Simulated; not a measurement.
Crystal: Cu2IBr.

```
I Br Cu
1.0
     1.96853    1.13653    6.38762
    -1.96853    1.13653    6.38762
     0.00000   -2.27306    6.38762
I Br Cu
1 1 2
Direct
  0.00000 0.00000 0.00000
  0.50000 0.50000 0.50000
  0.24903 0.24903 0.24903
  0.75097 0.75097 0.75097
```

The cell comes from a database or a generator and needn't be the stable form of this composition.

Base run:

```yaml
Program: an electronic-structure code
Functional: LDA
Potentials_or_basis: built-in PAW
Cutoff: "420 eV (not typed: the program's choice for these potentials)"
k_mesh: 8 × 8 × 8
Occupations: fermi-dirac, width 0.05 eV
Spin: no spin polarisation
```

Its results: band gap on the k mesh none (metal or under the smearing width); pressure -5.6 GPa; largest force 0.006 eV/Å.

Problem. The run is repeated on the same cell with these changes: hubbard terms from none to Cu d U = 2 eV; hubbard projectors from none to ortho-atomic (the default). What comes out?

Solution. Band gap on the k mesh none (metal or under the smearing width); pressure -5.1 GPa; largest force 0.015 eV/Å.

Caveats: spin-orbit coupling is left out, which moves the levels of the heavy elements; the run has no spin polarisation; the PAW data sets come from PBE, with cores solved anew for the run's functional, which leaves a small shift of forces and pressure; semilocal functionals often make such compounds metallic where correlation or magnetic order opens a gap, which also shifts bond lengths (some runs); U without spin polarisation on a metal has little footing (some runs).

Wall-clock times with 4 atoms in the input: LDA+U band structure, 20 s; LDA band structure, 21 s. They ran on 2 threads of Arm Neoverse V1. Launch command: `dft run input.yaml --threads 2 --pin off --max-ram 5632MiB --backend cpu --events-out ev --progress --plain --runs-dir out`. The times give a sense of scale, and aren't a controlled comparison. The hosts were shared with other jobs. The program was a development build.
